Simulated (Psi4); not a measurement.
# CH3Br (bromomethane): B3LYP/6-31G(d) (spherical functions)

What is the vertical ionisation energy of CH3Br (bromomethane) at B3LYP/6-31G* (spherical functions)? 

The calculation is run with Psi4 1.11.

2 further runs of the same task are left out: 2 set aside as unsound or not needed.

**What was measured.**

NIST CCCBDB quotes, for the gas: dipole moment 1.81 D.

The results are compared with them further down.

### 1 The structure to begin with

CH3Br has 5 atoms, charge 0, and is taken as a singlet. SMILES: `CBr`. The shape is that of a PBE0-D4/def2-TZVP optimisation.

Bond lengths: C1–Br2 1.933 Å, C1–H3 1.086 Å, C1–H4 1.086 Å, C1–H5 1.086 Å. Angles: Br2–C1–H3 108.0°, Br2–C1–H4 108.0°, Br2–C1–H5 108.0°, H3–C1–H4 110.9°, H3–C1–H5 110.9°, H4–C1–H5 110.9°.

### 2 Energy and gradient at B3LYP/6-31G(d) (spherical functions)

Input file job.py:

```python
import psi4

psi4.set_memory(1600000000)
psi4.set_num_threads(1)
psi4.set_output_file('run.log', False)

m = psi4.geometry("""
C
Br 1 1.932518
H 1 1.086124 2 107.96889
H 1 1.086087 3 110.92702 2 118.1162
H 1 1.085947 4 110.92842 3 -123.76017
symmetry c1
""")

psi4.set_options({
    'basis': '6-31G*',
    'reference': 'rks',
    'puream': True,
    'e_convergence': 1e-09,
    'd_convergence': 1e-08,
    'scf_type': 'pk',
    'dft_radial_points': 99,
    'dft_spherical_points': 590,
})

result, w = psi4.gradient("b3lyp", return_wfn=True)
psi4.oeprop(w, "DIPOLE", "QUADRUPOLE", "WIBERG_LOWDIN_INDICES", title="B3LYP")
print('gradient / Eh bohr^-1')
print(result.np.round(6))
print(f'energy = {w.energy():.10f} Eh')
for k, v in sorted(psi4.core.scalar_variables().items()):
    print(f'{k:45s} {v:18.10f}')
```

Started as:

```
$ python job.py
```

run.log, shortened:

```text
[...]
  Running in c1 symmetry.
[...]
  Nuclear repulsion =   89.459743713865976
[...]
  Multiplicity = 1
[...]
  Nalpha       = 22
  Nbeta        = 22
[...]
    Number of basis functions: 52
[...]
   @RKS iter   1: -2613.44565708805976   -1.43626e+00   2.82515e-02 ADIIS/DIIS
[...]
   @RKS iter  10: -2613.78590942337814    4.54747e-13   1.50961e-09 DIIS
[...]
    Orbital Energies [Eh]
    ---------------------
    Doubly Occupied:
       1A   -482.808433     2A    -62.504017     3A    -56.323447
       4A    -56.319645     5A    -56.319645     6A    -10.232233
       7A     -8.700885     8A     -6.531097     9A     -6.517795
      10A     -6.517795    11A     -2.624992    12A     -2.621174
      13A     -2.621174    14A     -2.610661    15A     -2.610661
      16A     -0.811116    17A     -0.674091    18A     -0.449735
      19A     -0.449708    20A     -0.390052    21A     -0.277818
      22A     -0.277815
[...]
  @RKS Final Energy: -2613.78590942337814
   => Energetics <=
    Nuclear Repulsion Energy =             89.4597437138659757
    One-Electron Energy =               -3812.7971290429704823
    Two-Electron Energy =                1188.2722741273712472
    DFT Exchange-Correlation Energy =     -78.7207982216451256
    Empirical Dispersion Energy =           0.0000000000000000
    VV10 Nonlocal Energy =                  0.0000000000000000
    Total Energy =                      -2613.7859094233781434
[...]
  -Total Gradient:
     Atom            X                  Y                   Z
    ------   -----------------  -----------------  -----------------
       1        0.000084871140    -0.000070775488     0.007376421533
       2       -0.000003612004     0.000002721787    -0.011948514900
       3       -0.000001303240    -0.001604606759     0.001512446492
       4        0.001412059351     0.000813944317     0.001518137765
       5       -0.001491942694     0.000858755068     0.001541261853
[...]
 Multipole Moments:
 ------------------------------------------------------------------------------------
     Multipole            Electronic (a.u.)      Nuclear  (a.u.)        Total (a.u.)
 ------------------------------------------------------------------------------------
 L = 1.  Multiply by 2.5417464519 to convert [e a0] to [Debye]
 Dipole X            :          0.0001961           -0.0002055           -0.0000093
 Dipole Y            :         -0.0001401            0.0001408            0.0000007
 Dipole Z            :          7.3831072           -8.1730850           -0.7899778
 Magnitude           :                                                    0.7899778
 L = 2.  Multiply by 1.3450342976 to convert [e a0^2] to [Debye ang]
 Quadrupole XX       :        -24.8304430            5.7163034          -19.1141397
 Quadrupole XY       :         -0.0002983            0.0002951           -0.0000031
[...]
```

The script printed:

```text
gradient / Eh bohr^-1
[[ 8.5000e-05 -7.1000e-05  7.3760e-03]
 [-4.0000e-06  3.0000e-06 -1.1949e-02]
 [-1.0000e-06 -1.6050e-03  1.5120e-03]
 [ 1.4120e-03  8.1400e-04  1.5180e-03]
 [-1.4920e-03  8.5900e-04  1.5410e-03]]
energy = -2613.7859094234 Eh
CURRENT ENERGY                                  -2613.7859094234
CURRENT REFERENCE ENERGY                        -2613.7859094234
DD SOLVATION ENERGY                                 0.0000000000
DFT FUNCTIONAL TOTAL ENERGY                     -2613.7859094234
DFT TOTAL ENERGY                                -2613.7859094234
DFT VV10 ENERGY                                     0.0000000000
DFT XC ENERGY                                     -78.7207982216
GRID ELECTRONS ALPHA                               21.9999999767
GRID ELECTRONS BETA                                21.9999999767
GRID ELECTRONS TOTAL                               43.9999999534
NUCLEAR REPULSION ENERGY                           89.4597437139
ONE-ELECTRON ENERGY                             -3812.7971290430
PCM POLARIZATION ENERGY                             0.0000000000
PE ENERGY                                           0.0000000000
SCF ITERATION ENERGY                            -2613.7859094234
SCF ITERATIONS                                     10.0000000000
SCF TOTAL ENERGY                                -2613.7859094234
TWO-ELECTRON ENERGY                              1188.2722741274
XC GRID RADIAL POINTS                              99.0000000000
XC GRID SPHERICAL POINTS                          590.0000000000
XC GRID TOTAL POINTS                           275893.0000000000
```

It took 6.9 s on 1 thread of Intel Xeon 6975P-C (Granite Rapids), shared host; peak memory 0.56 GiB.

### 3 The doublet cation: a single-point energy at UB3LYP/6-31G(d) (spherical functions)

Input file calc.inp:

```
memory 1600 mb

molecule mol {
  1 2
  C     -0.106300     0.123600     0.088400
  Br     1.001100    -1.164400    -0.833200
  H      0.516500     0.973700     0.351300
  H     -0.506300    -0.354100     0.978000
  H     -0.905000     0.421200    -0.584500
  units angstrom
  symmetry c1
  no_reorient
  no_com
}

set basis 6-31G*
set reference uks
set puream true
set e_convergence 1e-09
set d_convergence 1e-08
set scf_type pk
set dft_radial_points 99
set dft_spherical_points 590
set maxiter 100

E, wfn = energy("b3lyp", return_wfn=True)
print_variables()
```

Started as:

```
$ psi4 calc.inp calc.out -n 1
```

calc.out, shortened:

```text
[...]
  Running in c1 symmetry.
[...]
  Nuclear repulsion =   89.459743213779106
[...]
  Multiplicity = 2
[...]
  Nalpha       = 22
  Nbeta        = 21
[...]
    Number of basis functions: 52
[...]
   @UKS iter   1: -2613.13976819613936   -1.13037e+00   2.65530e-02 DIIS/ADIIS
[...]
   @UKS iter  32: -2613.39612506288859   -4.91127e-11   7.83357e-09 DIIS
[...]
   @S^2 Observed:                7.520280930E-01
[...]
    Orbital Energies [Eh]
    ---------------------
    Alpha Occupied:
       1A   -483.169343     2A    -62.862425     3A    -56.683936
       4A    -56.680025     5A    -56.676286     6A    -10.486414
       7A     -9.059462     8A     -6.891457     9A     -6.882227
      10A     -6.869275    11A     -2.985763    12A     -2.984869
      13A     -2.974668    14A     -2.968560    15A     -2.966644
      16A     -1.135705    17A     -0.948949    18A     -0.716036
      19A     -0.698305    20A     -0.682677    21A     -0.623583
      22A     -0.583463
    Alpha Virtual:
      23A     -0.271895    24A     -0.113280    25A     -0.079402
[...]
  @UKS Final Energy: -2613.39612506288859
   => Energetics <=
    Nuclear Repulsion Energy =             89.4597432137791060
    One-Electron Energy =               -3798.3049902206657862
    Two-Electron Energy =                1173.9055728803384682
    DFT Exchange-Correlation Energy =     -78.4564509363399054
    Empirical Dispersion Energy =           0.0000000000000000
    VV10 Nonlocal Energy =                  0.0000000000000000
    Total Energy =                      -2613.3961250628881317
[...]
 Multipole Moments:
 ------------------------------------------------------------------------------------
     Multipole            Electronic (a.u.)      Nuclear  (a.u.)        Total (a.u.)
 ------------------------------------------------------------------------------------
 L = 1.  Multiply by 2.5417464519 to convert [e a0] to [Debye]
 Dipole X            :        -62.4000760           63.3169746            0.9168986
 Dipole Y            :         72.5992234          -73.6456507           -1.0464273
 Dipole Z            :         51.9785972          -52.6984145           -0.7198173
 Magnitude           :                                                    1.5664770
[...]
```

It took 17 s on 1 thread of Intel Xeon 6975P-C (Granite Rapids), shared host; peak memory 0.56 GiB.

### 4 Summary of results

At B3LYP/6-31G* (spherical functions):

| quantity | value |
| --- | --- |
| singlet CH3Br: total energy | -2613.78591 Eh |
| singlet CH3Br: dipole moment | 2.01 D |
| singlet CH3Br: HOMO energy | -7.56 eV |
| singlet CH3Br: LUMO energy | 0.08 eV |
| singlet CH3Br: HOMO–LUMO gap | 7.64 eV |
| singlet CH3Br: largest force on an atom | 0.614 eV/Å |
| doublet cation: total energy | -2613.39613 Eh |
| doublet cation: HOMO energy (highest over α and β) | -15.53 eV |
| doublet cation: LUMO energy (lowest over α and β) | -13.64 eV |
| doublet cation: ⟨S²⟩ | 0.752 |
| vertical ionisation energy (to the doublet cation) | 10.607 eV |

What this shows: The vertical ionisation energy comes to 10.61 eV (1023 kJ/mol). The largest force (singlet CH3Br) is 0.61 eV/Å: the shape isn't a stationary point for this species at this level. −ε(HOMO) before ionisation, 7.56 eV, is 3.05 eV below this ionisation energy. At B3LYP/6-31G*: Experiment gives 1.81 D for the dipole moment (NIST CCCBDB), so the computed value is 0.20 D (11 %) too high.
